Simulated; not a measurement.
# In2Ag: one candidate structure

Where does In2Ag go from the start given, structure reported for this formula (I4/mcm, No. 140)?

The COD entry's cell or inner coordinates are ideal or old and differ from later refinements, so a difference from it is no clean test against experiment.

Method: DFT PBE, scalar-relativistic, plane waves, PAW.

## 1. The structure to begin with

It takes space group I4/mcm (No. 140, tetragonal). The conventional cell has a = 6.869 Å, b = 6.869 Å, c = 5.604 Å, α = 90.00°, β = 90.00°, γ = 90.00°. In (site symmetry m2m) has 4 Ag at 2.94 Å and 3 In at 3.07 to 3.32 Å as nearest neighbours. Around Ag (site symmetry 422) lie 2 Ag at 2.80 Å and 8 In at 2.94 Å.

As a file:

```cif
data_structure
_symmetry_space_group_name_H-M 'I4/mcm'
_symmetry_Int_Tables_number 140
_cell_length_a 6.8690
_cell_length_b 6.8690
_cell_length_c 5.6040
_cell_angle_alpha 90.000
_cell_angle_beta 90.000
_cell_angle_gamma 90.000
_cell_volume 264.41
loop_
_atom_site_label
_atom_site_type_symbol
_atom_site_symmetry_multiplicity
_atom_site_Wyckoff_symbol
_atom_site_fract_x
_atom_site_fract_y
_atom_site_fract_z
_atom_site_occupancy
In1 In 8 h 0.15800 0.65800 0.00000 1
Ag1 Ag 4 a 0.00000 0.00000 0.25000 1
```

## 2. A first look at the start

Input file input.yaml:

```yaml
crystal:
  lattice:
    - [-3.4345, 3.4345, 2.802]
    - [3.4345, -3.4345, 2.802]
    - [3.4345, 3.4345, -2.802]
  atoms:
    - { symbol: In, position: [0.158, 0.658, 0.816] }
    - { symbol: In, position: [0.658, 0.842, 0.5] }
    - { symbol: In, position: [0.842, 0.342, 0.184] }
    - { symbol: In, position: [0.342, 0.158, 0.5] }
    - { symbol: Ag, position: [0.75, 0.75, 0.0] }
    - { symbol: Ag, position: [0.25, 0.25, 0.0] }
basis:
  ecutwfc: 420
kpoints:
  mp_grid: { grid: [4, 4, 4] }
hamiltonian:
  xc: pbe
scf:
  occupations: { method: gaussian, width: 0.1 }
  lower_state_search: "off"
output:
  forces: true
  stress: true
  eigenvalues: true
```

Launch:

```
> dft run input.yaml --threads 1 --pin off --max-ram 2560MiB --backend cpu --events-out ev --progress --plain --runs-dir out
```

Standard output (excerpt; [...] marks lines left out):

```text
Warning: RAYON_NUM_THREADS=1 ignored (pool sized by the plan → 1); use --threads N
[...]
Pseudopotentials: kind: paw
Pseudopotential: In, paw, valence charge 13, recommended cutoff 420 eV (normal), In.paw
Pseudopotential: Ag, paw, valence charge 19, recommended cutoff 420 eV (normal), Ag.paw
Functional definition: PBE
[...]
Crystal: 6 atoms, lattice volume = 132.207 Å³
Basis set: ecut = 420 eV, 2605 PW (Γ), exchange–correlation on 80×80×80 points (8 copies of the dense FFT grid, shifted against one another)
Bands: 54, of which v1, the nominal top of the filled ones, is band 45 counted from 1 (44 counted from 0)
Symmetry: 16 space group operations
Space group: I4/mcm (ITA 140), of the structure as read, at distance tolerance 5.1e-5 Å
k-points: 13 of 64
[...]
SCF iter   1: F=—  HF=-37572.336345 eV  |F-HF|=—  |Δ(HF+E_count)|=         —  Δρ=1.54e-3  dr2=5.07e-3  ethr=1.77e-3  ⟨swp⟩=6.8  Hψ=2622  notcnv=0  defer=3
[...]
SCF iter   7: F=-37572.336013 eV  HF=-37572.336013 eV  |F-HF|=1.67e-8  |Δ(HF+E_count)|=   5.23e-8  Δρ=4.45e-6  dr2=2.19e-8  ethr=1.11e-10  ⟨swp⟩=8.5  Hψ=2952  notcnv=0
[...]
SCF converged after 7 iterations
Free energy (F): -37572.336013 eV
[...]
E sigma→0 (E₀):  -37572.320702 eV
Entropy (-TS):   -0.030622 eV (-5.104 meV/atom)
Fermi energy:    12.818314 eV
[...]
--- Forces (eV/Å), atoms counted from 1 ---
  atom   1  In    -0.10787746    -0.10787746     0.00000000
  atom   2  In     0.10787746    -0.10787746    -0.00000000
  atom   3  In     0.10787746     0.10787746    -0.00000000
  atom   4  In    -0.10787746     0.10787746     0.00000000
  atom   5  Ag     0.00000000     0.00000000    -0.00000000
  atom   6  Ag    -0.00000000     0.00000000     0.00000000
[...]
--- Stress (GPa, compression-positive) ---
        3.063928       0.000000       0.000000
        0.000000       3.063928      -0.000000
        0.000000      -0.000000       5.936740
  P = ⅓ Tr σ = 4.0215 GPa (40.215 kbar)
--- Band table (eV; the first three rows and the last of 13) ---
[...]
```

Wall time 4.2 s (1 thread of Arm Neoverse V2, shared host); peak memory 0.41 GiB.

From the probe: pressure 4.0 GPa, largest force 0.15 eV/Å, gap on this mesh none (metal). Stress or forces are large, so a loose relaxation on a coarse mesh comes first.

## 3. A loose first relaxation

input.yaml: that of step 2 with these lines changed.

```diff
@@ -25 +25,6 @@
   eigenvalues: true
+relax:
+  adjacent_minimum: "off"
+  f_tol: 0.04
+  max_steps: 70
+  cell: { stress_tol: 0.4 }
```

Launch:

```
> dft run input.yaml --threads 1 --pin off --max-ram 2560MiB --backend cpu --events-out ev --progress --plain --runs-dir out
```

Standard output:

```text
Warning: RAYON_NUM_THREADS=1 ignored (pool sized by the plan → 1); use --threads N
Engine: dft, aarch64-unknown-linux-gnu
Pseudopotentials: kind: paw
Pseudopotential: In, paw, valence charge 13, recommended cutoff 420 eV (normal), In.paw
Pseudopotential: Ag, paw, valence charge 19, recommended cutoff 420 eV (normal), Ag.paw
Functional definition: PBE
  parameter kappa = 0.804
  parameter beta = 0.06672455060314922
  exchange = pbe_x(kappa = kappa, mu = beta*pi^2/3)
  correlation = pbe_c(beta = beta)
Crystal: 6 atoms, lattice volume = 132.207 Å³
Basis set: ecut = 420 eV, 2605 PW (Γ), exchange–correlation on 80×80×80 points (8 copies of the dense FFT grid, shifted against one another)
Bands: 54, of which v1, the nominal top of the filled ones, is band 45 counted from 1 (44 counted from 0)
Symmetry: 16 space group operations
Space group: I4/mcm (ITA 140), of the structure as read, at distance tolerance 5.1e-5 Å
k-points: 13 of 64
Non-local potential: In, projectors of the file, l = 0: 2, l = 1: 2, l = 2: 2, l = 3: 2
Non-local potential: Ag, projectors of the file, l = 0: 3, l = 1: 2, l = 2: 2, l = 3: 1
PAW form: soft (Blöchl's): semilocal exchange-correlation on the pseudo side does not see the compensation charge
PAW one-centre angular grid: In, 590 points (default); XC on 64 Gauss nodes
PAW one-centre angular grid: Ag, 590 points (default); XC on 64 Gauss nodes
Initial density: superposition of atomic densities (neutral atoms: chi_scale 0, normalization atom), corrected by the library's trained network
Initial wavefunctions: pseudopotential atomic-orbital guess
Functional: x = pbe(κ = 0.804, μ = 0.2195149727645171), c = pbe(β = 0.06672455060314922)
SCF iter   1: F=—  HF=-37572.336345 eV  |F-HF|=—  |Δ(HF+E_count)|=         —  Δρ=1.54e-3  dr2=5.07e-3  ethr=1.77e-3  ⟨swp⟩=6.8  Hψ=2622  notcnv=0  defer=3
preconditioner: auto → Kerker (q_TF=auto, 2.559 Å⁻¹)  [metal: Δε(μ)=0.056 eV  Ē_g=13.533 eV  σ=0.100 eV  W_gap=0.29  n_scr=34 (ndim 8)  ℏωp=27.8 eV  f_vac=0.000  D(μ)=6.13/eV (n_scr^D=62)]
SCF iter   2: F=—  HF=-37572.336513 eV  |F-HF|=—  |Δ(HF+E_count)|=   1.68e-4  Δρ=1.06e-3  dr2=2.63e-3  ethr=5.63e-6  ⟨swp⟩=2.2  Hψ=1065  notcnv=0  defer=5
SCF iter   3: F=—  HF=-37572.336089 eV  |F-HF|=—  |Δ(HF+E_count)|=   4.23e-4  Δρ=4.36e-4  dr2=3.59e-4  ethr=2.92e-6  ⟨swp⟩=2.0  Hψ=887  notcnv=0  defer=5
SCF iter   4: F=—  HF=-37572.336012 eV  |F-HF|=—  |Δ(HF+E_count)|=   7.71e-5  Δρ=1.43e-4  dr2=2.63e-5  ethr=3.99e-7  ⟨swp⟩=2.0  Hψ=912  notcnv=0  defer=5
SCF iter   5: F=—  HF=-37572.336013 eV  |F-HF|=—  |Δ(HF+E_count)|=   1.18e-6  Δρ=4.34e-5  dr2=3.39e-6  ethr=2.92e-8  ⟨swp⟩=2.0  Hψ=847  notcnv=0  defer=5
SCF iter   6: F=—  HF=-37572.336013 eV  |F-HF|=—  |Δ(HF+E_count)|=   5.40e-7  Δρ=1.14e-5  dr2=2.68e-7  ethr=3.77e-9  ⟨swp⟩=2.0  Hψ=879  notcnv=0  defer=5
SCF iter   7: F=-37572.336013 eV  HF=-37572.336013 eV  |F-HF|=1.67e-8  |Δ(HF+E_count)|=   5.26e-8  Δρ=4.44e-6  dr2=2.19e-8  ethr=1.11e-10  ⟨swp⟩=8.5  Hψ=2954  notcnv=0
SCF 1 converged in 7 iterations: F = -37572.336013 eV  dr2 = 2.19e-8
relax step   1: F+E_penalty+E_count = -37572.33601276 eV  Δ(F+E_penalty+E_count) = +0.000e0 eV  max|allowed force component| = 1.079e-1 eV/Å  Δτ_max = 0.0000 Å  P = +4.022 GPa  Ω = 132.207 Å³  (7 SCF iters, dr2 threshold 1.00e-7 eV, accepted)
Crystal: 6 atoms, lattice volume = 143.176 Å³
Basis set: ecut = 420 eV, 2813 PW (Γ), exchange–correlation on 80×80×80 points (8 copies of the dense FFT grid, shifted against one another)
Initial density: handed on by an earlier stage of this run
Initial wavefunctions: those handed on with the density
iter 1 solved again at ethr=1.31e-4 eV; its pass at ethr=3.10e-3 eV (dr2=1.18e-1 eV) is discarded
SCF iter   1: F=—  HF=-37572.523944 eV  |F-HF|=—  |Δ(HF+E_count)|=         —  Δρ=7.37e-3  dr2=1.18e-1  ethr=1.31e-4  ⟨swp⟩=1.3  Hψ=3732  notcnv=0
preconditioner: auto → Resta (q_TF=auto, 2.525 Å⁻¹)  ε∞=5.1  [insulator: Δε(μ)=0.180 eV  Ē_g=13.247 eV  σ=0.100 eV  W_gap=0.79  n_scr=42 (ndim 8)  ℏωp=26.7 eV  f_vac=0.000  D(μ)=2.13/eV (n_scr^D=12)  ε∞_Penn≈5.1]
SCF iter   2: F=—  HF=-37572.497085 eV  |F-HF|=—  |Δ(HF+E_count)|=   2.69e-2  Δρ=2.76e-3  dr2=5.90e-3  ethr=1.31e-4  ⟨swp⟩=2.0  Hψ=983  notcnv=0
SCF iter   3: F=—  HF=-37572.495990 eV  |F-HF|=—  |Δ(HF+E_count)|=   1.10e-3  Δρ=1.34e-3  dr2=2.08e-3  ethr=6.55e-6  ⟨swp⟩=2.1  Hψ=1064  notcnv=0
SCF iter   4: F=—  HF=-37572.495801 eV  |F-HF|=—  |Δ(HF+E_count)|=   1.89e-4  Δρ=2.14e-4  dr2=6.07e-5  ethr=2.31e-6  ⟨swp⟩=2.4  Hψ=1018  notcnv=0
SCF iter   5: F=—  HF=-37572.495805 eV  |F-HF|=—  |Δ(HF+E_count)|=   3.88e-6  Δρ=5.18e-5  dr2=3.15e-6  ethr=6.74e-8  ⟨swp⟩=2.4  Hψ=1053  notcnv=0
SCF iter   6: F=-37572.495805 eV  HF=-37572.495805 eV  |F-HF|=1.90e-7  |Δ(HF+E_count)|=   3.32e-7  Δρ=1.65e-5  dr2=3.32e-7  ethr=6.67e-10  ⟨swp⟩=8.2  Hψ=2907  notcnv=0
SCF 2 converged in 6 iterations: F = -37572.495805 eV  dr2 = 3.32e-7
relax step   2: F+E_penalty+E_count = -37572.49580507 eV  Δ(F+E_penalty+E_count) = -1.598e-1 eV  max|allowed force component| = 2.739e-2 eV/Å  Δτ_max = 0.0204 Å  P = -0.629 GPa  Ω = 143.176 Å³  energy of the carried Pulay correction = -3.370e-3 eV  (6 SCF iters, dr2 threshold 6.00e-7 eV, accepted)
Crystal: 6 atoms, lattice volume = 143.131 Å³
Basis set: ecut = 420 eV, 2791 PW (Γ), exchange–correlation on 80×80×80 points (8 copies of the dense FFT grid, shifted against one another)
iter 1 solved again at ethr=1.03e-6 eV; its pass at ethr=3.10e-3 eV (dr2=9.29e-4 eV) is discarded
SCF iter   1: F=—  HF=-37572.540313 eV  |F-HF|=—  |Δ(HF+E_count)|=         —  Δρ=1.00e-3  dr2=8.26e-4  ethr=1.03e-6  ⟨swp⟩=2.2  Hψ=3844  notcnv=0
preconditioner: auto → Kerker (q_TF=auto, 2.525 Å⁻¹)  [metal: Δε(μ)=0.032 eV  Ē_g=13.200 eV  σ=0.100 eV  W_gap=0.18  n_scr=42 (ndim 8)  ℏωp=26.7 eV  f_vac=0.000  D(μ)=1.10/eV (n_scr^D=0)]
SCF iter   2: F=—  HF=-37572.540338 eV  |F-HF|=—  |Δ(HF+E_count)|=   2.46e-5  Δρ=6.08e-4  dr2=3.58e-4  ethr=9.18e-7  ⟨swp⟩=1.0  Hψ=702  notcnv=0
SCF iter   3: F=—  HF=-37572.540400 eV  |F-HF|=—  |Δ(HF+E_count)|=   6.23e-5  Δρ=1.53e-4  dr2=3.62e-5  ethr=3.98e-7  ⟨swp⟩=2.7  Hψ=1230  notcnv=0
SCF iter   4: F=—  HF=-37572.540399 eV  |F-HF|=—  |Δ(HF+E_count)|=   9.36e-7  Δρ=6.35e-5  dr2=6.75e-6  ethr=4.02e-8  ⟨swp⟩=2.0  Hψ=1228  notcnv=0
SCF iter   5: F=-37572.540399 eV  HF=-37572.540399 eV  |F-HF|=4.21e-8  |Δ(HF+E_count)|=   2.74e-7  Δρ=1.34e-5  dr2=3.14e-7  ethr=6.67e-10  ⟨swp⟩=3.8  Hψ=2691  notcnv=0
SCF 3 converged in 5 iterations: F = -37572.540399 eV  dr2 = 3.14e-7
relax step   3: F+E_penalty+E_count = -37572.54039888 eV  Δ(F+E_penalty+E_count) = -4.459e-2 eV  max|allowed force component| = 6.618e-2 eV/Å  Δτ_max = 0.0053 Å  P = -0.559 GPa  Ω = 143.131 Å³  energy of the carried Pulay correction = -3.357e-3 eV  (5 SCF iters, dr2 threshold 6.00e-7 eV, accepted)
Crystal: 6 atoms, lattice volume = 141.995 Å³
Basis set: ecut = 420 eV, 2799 PW (Γ), exchange–correlation on 80×80×80 points (8 copies of the dense FFT grid, shifted against one another)
iter 1 solved again at ethr=2.23e-6 eV; its pass at ethr=3.10e-3 eV (dr2=2.01e-3 eV) is discarded
SCF iter   1: F=—  HF=-37572.549174 eV  |F-HF|=—  |Δ(HF+E_count)|=         —  Δρ=1.26e-3  dr2=1.89e-3  ethr=2.23e-6  ⟨swp⟩=2.1  Hψ=3489  notcnv=0
preconditioner: auto → Resta (q_TF=auto, 2.529 Å⁻¹)  ε∞=5.1  [insulator: Δε(μ)=0.187 eV  Ē_g=13.240 eV  σ=0.100 eV  W_gap=0.75  n_scr=42 (ndim 8)  ℏωp=26.8 eV  f_vac=0.000  D(μ)=0.84/eV (n_scr^D=0)  ε∞_Penn≈5.1]
SCF iter   2: F=—  HF=-37572.548680 eV  |F-HF|=—  |Δ(HF+E_count)|=   4.94e-4  Δρ=5.41e-4  dr2=2.29e-4  ethr=2.10e-6  ⟨swp⟩=2.5  Hψ=1253  notcnv=0
SCF iter   3: F=—  HF=-37572.548660 eV  |F-HF|=—  |Δ(HF+E_count)|=   2.01e-5  Δρ=2.11e-4  dr2=5.34e-5  ethr=2.54e-7  ⟨swp⟩=2.0  Hψ=962  notcnv=0
SCF iter   4: F=—  HF=-37572.548664 eV  |F-HF|=—  |Δ(HF+E_count)|=   4.46e-6  Δρ=6.75e-5  dr2=6.32e-6  ethr=5.94e-8  ⟨swp⟩=2.2  Hψ=948  notcnv=0
SCF iter   5: F=-37572.548665 eV  HF=-37572.548665 eV  |F-HF|=1.14e-8  |Δ(HF+E_count)|=   6.49e-7  Δρ=1.22e-5  dr2=2.22e-7  ethr=6.67e-10  ⟨swp⟩=3.2  Hψ=2762  notcnv=0
SCF 4 converged in 5 iterations: F = -37572.548665 eV  dr2 = 2.22e-7
relax step   4: F+E_penalty+E_count = -37572.54866511 eV  Δ(F+E_penalty+E_count) = -8.266e-3 eV  max|allowed force component| = 6.773e-3 eV/Å  Δτ_max = 0.0245 Å  P = -0.050 GPa  Ω = 141.995 Å³  energy of the carried Pulay correction = -3.028e-3 eV  (5 SCF iters, dr2 threshold 6.00e-7 eV, accepted)
Initial wavefunctions: pseudopotential atomic-orbital guess (no wavefunctions were taken with the density)
iter 1 solved again at ethr=5.54e-8 eV; its pass at ethr=3.10e-3 eV (dr2=4.98e-5 eV) is discarded
SCF iter   1: F=—  HF=-37572.551094 eV  |F-HF|=—  |Δ(HF+E_count)|=         —  Δρ=2.13e-4  dr2=5.10e-6  ethr=5.54e-8  ⟨swp⟩=3.1  Hψ=4334  notcnv=0
preconditioner: auto → Resta (q_TF=auto, 2.529 Å⁻¹)  ε∞=5.1  [insulator: Δε(μ)=0.181 eV  Ē_g=13.243 eV  σ=0.100 eV  W_gap=0.74  n_scr=42 (ndim 8)  ℏωp=26.8 eV  f_vac=0.000  D(μ)=0.84/eV (n_scr^D=0)  ε∞_Penn≈5.1]
SCF iter   2: F=—  HF=-37572.551227 eV  |F-HF|=—  |Δ(HF+E_count)|=   1.34e-4  Δρ=1.07e-4  dr2=1.20e-6  ethr=5.66e-9  ⟨swp⟩=2.0  Hψ=966  notcnv=0
SCF iter   3: F=—  HF=-37572.551272 eV  |F-HF|=—  |Δ(HF+E_count)|=   4.49e-5  Δρ=1.45e-5  dr2=5.83e-8  ethr=1.33e-9  ⟨swp⟩=3.0  Hψ=1281  notcnv=0
SCF iter   4: F=—  HF=-37572.551273 eV  |F-HF|=—  |Δ(HF+E_count)|=   6.51e-7  Δρ=3.27e-6  dr2=1.37e-8  ethr=6.47e-11  ⟨swp⟩=2.0  Hψ=1289  notcnv=0
SCF iter   5: F=-37572.551273 eV  HF=-37572.551273 eV  |F-HF|=3.48e-9  |Δ(HF+E_count)|=   2.96e-9  Δρ=1.18e-6  dr2=1.49e-9  ethr=4.27e-12  ⟨swp⟩=5.5  Hψ=2384  notcnv=0
SCF 5 converged in 5 iterations: F = -37572.551273 eV  dr2 = 1.49e-9
relax step   5: F+E_penalty+E_count = -37572.55127281 eV  Δ(F+E_penalty+E_count) = -2.608e-3 eV  max|allowed force component| = 6.810e-3 eV/Å  Δτ_max = 0.0000 Å  P = -0.049 GPa  Ω = 141.995 Å³  stress off target by 1.79e-1 GPa  SCF on the basis re-selected at this cell (its energy is not comparable with the rows above)  (5 SCF iters)
basis re-selected at this cell: Δ(F+E_penalty+E_count) = -2.608e-3 eV, ΔP = +0.001 GPa vs the last step (what re-selecting the basis moved, of the pressure what is left beyond the Pulay correction that the steps carried, after the strain that the cell walked since its last selection, with what the two solves' SCF thresholds leave and, on support functions, any second-order correction that the steps lacked; it is no measure of the basis error at this ecutwfc). This SCF's stress stands 1.79e-1 GPa from its target on what of the cell is left free (relax.cell.stress_tol is 4.00e-1 GPa) and its largest allowed force component is 6.81e-3 eV/Å (relax.f_tol is 4.00e-2 eV/Å): within both
SCF converged after 5 iterations
Free energy (F): -37572.551273 eV
Harris-Foulkes:  -37572.551273 eV  (|F-HF|=3.48e-9)
Internal energy: -37572.547057 eV  (E = F + TS)
E sigma→0 (E₀):  -37572.549165 eV
Entropy (-TS):   -0.004216 eV (-0.703 meV/atom)
Fermi energy:    11.539788 eV
--- Per-component energies (eV) ---
  E_band       = -721.612455
  E_kinetic    = 2019.150445
  E_local      = -10258.640607  (includes V_loc(G=0)·N_el)
  E_nonlocal   = 1623.728745
  E_hartree    = 4392.158052
  E_xc         = -1232.468719
  E_vxc        = -868.344371  (∫ρ·V_xc dr)
  E_paw        = -24414.386811  (= ΣΔE_a)
  E_vpaw       = -2021.823648  (= ΣTr[D̂ρ^β])
  E_aug_tail   = 0.000716  (compensation charges beyond the density's cutoff)
  E_ewald      = -9702.088880
  E_smearing   = -0.004216  (= −TS)
  E_closure    = 0.000000  (closes the sum)
  Σ components = -37572.551273   (vs F -37572.551273, Δ=0.00e0)
--- Forces (eV/Å), atoms counted from 1 ---
  atom   1  In     0.00681003     0.00681003     0.00000000
  atom   2  In    -0.00681003     0.00681003     0.00000000
  atom   3  In    -0.00681003    -0.00681003     0.00000000
  atom   4  In     0.00681003    -0.00681003    -0.00000000
  atom   5  Ag     0.00000000    -0.00000000     0.00000000
  atom   6  Ag    -0.00000000     0.00000000     0.00000000
  max |Σ_I F_I| component: 1.39e-17 eV/Å
--- Stress (GPa, compression-positive) ---
        0.015704       0.000000       0.000000
        0.000000       0.015704       0.000000
        0.000000       0.000000      -0.178514
  P = ⅓ Tr σ = -0.0490 GPa (-0.490 kbar)
--- Band table (eV; the first three rows and the last of 13) ---
  k-point 0: bands = ["-80.8515", "-80.8490", "-44.3344", "-44.3344", "-44.3306", "-44.3306", "-44.3196", "-44.2739", "-2.9558", "-2.9326", "-2.9305", "-2.9019", "-2.9019", "-2.8885", "-2.8755", "-2.7968", "-2.7950", "-2.7950", "-2.7854", "-2.7854", "-2.7718", "-2.7537", "-2.7274", "-2.7138", "-2.7138", "-2.6790", "-2.6790", "-2.6759", "2.6138", "5.7689", "5.7689", "5.8191", "6.0581", "6.6036", "6.6759", "6.9135", "7.2356", "7.2356", "7.4660", "9.1883", "9.5242", "9.5242", "10.5731", "10.8443", "11.0620", "11.0620", "11.3308", "11.4804", "11.4804", "12.6008", "13.1984", "17.3319", "17.3329", "17.5628"]
  k-point 1: bands = ["-80.8515", "-80.8490", "-44.3344", "-44.3344", "-44.3306", "-44.3306", "-44.3196", "-44.2739", "-2.9926", "-2.9421", "-2.9110", "-2.9099", "-2.8915", "-2.8832", "-2.8454", "-2.8111", "-2.7962", "-2.7961", "-2.7956", "-2.7953", "-2.7879", "-2.7440", "-2.7242", "-2.7169", "-2.6961", "-2.6940", "-2.6689", "-2.6494", "3.0498", "5.6332", "5.7035", "5.9420", "6.0536", "6.5315", "6.7458", "6.8038", "7.2096", "7.2404", "7.3517", "7.4039", "8.9646", "9.1190", "10.1756", "10.4067", "10.9019", "11.0902", "12.3670", "13.1352", "13.9777", "14.1928", "14.4725", "14.9269", "15.2619", "18.7535"]
  k-point 2: bands = ["-80.8515", "-80.8490", "-44.3345", "-44.3344", "-44.3306", "-44.3306", "-44.3196", "-44.2739", "-2.9916", "-2.9452", "-2.9361", "-2.9259", "-2.8912", "-2.8618", "-2.8561", "-2.8187", "-2.8036", "-2.7987", "-2.7886", "-2.7647", "-2.7561", "-2.7465", "-2.7388", "-2.7386", "-2.7305", "-2.6681", "-2.6437", "-2.6397", "4.2944", "4.3308", "5.5563", "6.0763", "6.1871", "6.4455", "6.6697", "6.7557", "6.8299", "7.1773", "7.2485", "7.2830", "8.3017", "9.0296", "9.6680", "10.8156", "11.3109", "11.3497", "12.5749", "12.8358", "15.0237", "16.1266", "16.4323", "16.7960", "16.8101", "16.8673"]
  k-point 12: bands = ["-80.8515", "-80.8490", "-44.3345", "-44.3345", "-44.3306", "-44.3306", "-44.3196", "-44.2739", "-2.9881", "-2.9791", "-2.9338", "-2.8859", "-2.8588", "-2.8588", "-2.8575", "-2.8575", "-2.8091", "-2.8091", "-2.8071", "-2.7905", "-2.7881", "-2.7310", "-2.7242", "-2.7100", "-2.6708", "-2.6708", "-2.6534", "-2.6534", "5.2645", "5.7929", "5.9054", "5.9054", "6.2031", "6.2031", "6.4646", "6.5574", "6.6592", "6.7217", "6.9288", "7.1894", "7.1894", "7.2430", "7.8792", "9.2172", "13.0548", "13.8653", "14.7804", "14.7804", "15.0338", "15.0338", "15.1210", "16.5512", "18.6202", "18.6202"]
--- Relaxed structure (4 steps of the walk, 4 accepted, 1 SCFs on fresh bases) ---
  F+E_penalty+E_count = -37572.55127281 eV   max|allowed force component| = 6.810e-3 eV/Å   (the final SCF, on the basis selected at the relaxed cell)
  cell:  # Å, volume = 141.9953 Å³
    - [-3.415779752429181, 3.415779752429181, 3.042526162427613]
    - [3.415779752429181, -3.415779752429181, 3.042526162427613]
    - [3.415779752429181, 3.415779752429181, -3.042526162427613]
  atoms:
    - { symbol: In, position: [0.1589722567938268, 0.658972256793827, 0.8179445135876537] }
    - { symbol: In, position: [0.6589722567938269, 0.841027743206173, 0.5] }
    - { symbol: In, position: [0.841027743206173, 0.34102774320617313, 0.18205548641234634] }
    - { symbol: In, position: [0.34102774320617324, 0.15897225679382687, 0.5] }
    - { symbol: Ag, position: [0.7499999999999998, 0.7499999999999998, 3.156797707047418e-20] }
    - { symbol: Ag, position: [0.24999999999999994, 0.24999999999999994, 3.1567977070475036e-20] }
```

It took 24 s on 1 thread of Arm Neoverse V2, shared host; peak memory 0.43 GiB.

Step by step:

| step | E - E(step 1) (eV/cell) | largest force component (eV/Å) | pressure (GPa) | volume (Å³) |
| --- | --- | --- | --- | --- |
| 1 | 0.0000 | 0.1079 | 4.02 | 132.21 |
| 2 | -0.1598 | 0.0274 | -0.63 | 143.18 |
| 3 | -0.2044 | 0.0662 | -0.56 | 143.13 |
| 4 | -0.2127 | 0.0068 | -0.05 | 142.00 |
| 5 | -0.2153 | 0.0068 | -0.05 | 142.00 |

Step 1 is the start. Step 5 repeats the geometry before it on a plane-wave basis chosen anew for that cell, so its energy need not be comparable with the rows above.

Lengths and angles in the start's conventional setting:

|  | before | after | change |
| --- | --- | --- | --- |
| a (Å) | 6.869 | 6.832 | -0.5 % |
| b (Å) | 6.869 | 6.832 | -0.5 % |
| c (Å) | 5.604 | 6.085 | +8.6 % |
| volume (Å³/atom) | 22.03 | 23.67 | +7.4 % |
| shortest distance (Å) | 2.802 | 2.987 | +6.6 % |
| space group (0.01 Å) | I4/mcm | I4/mcm | same |

The run keeps the 16 symmetry operations of the start, so it could not have lowered the symmetry.

(Part 1 of 2 ends here.)
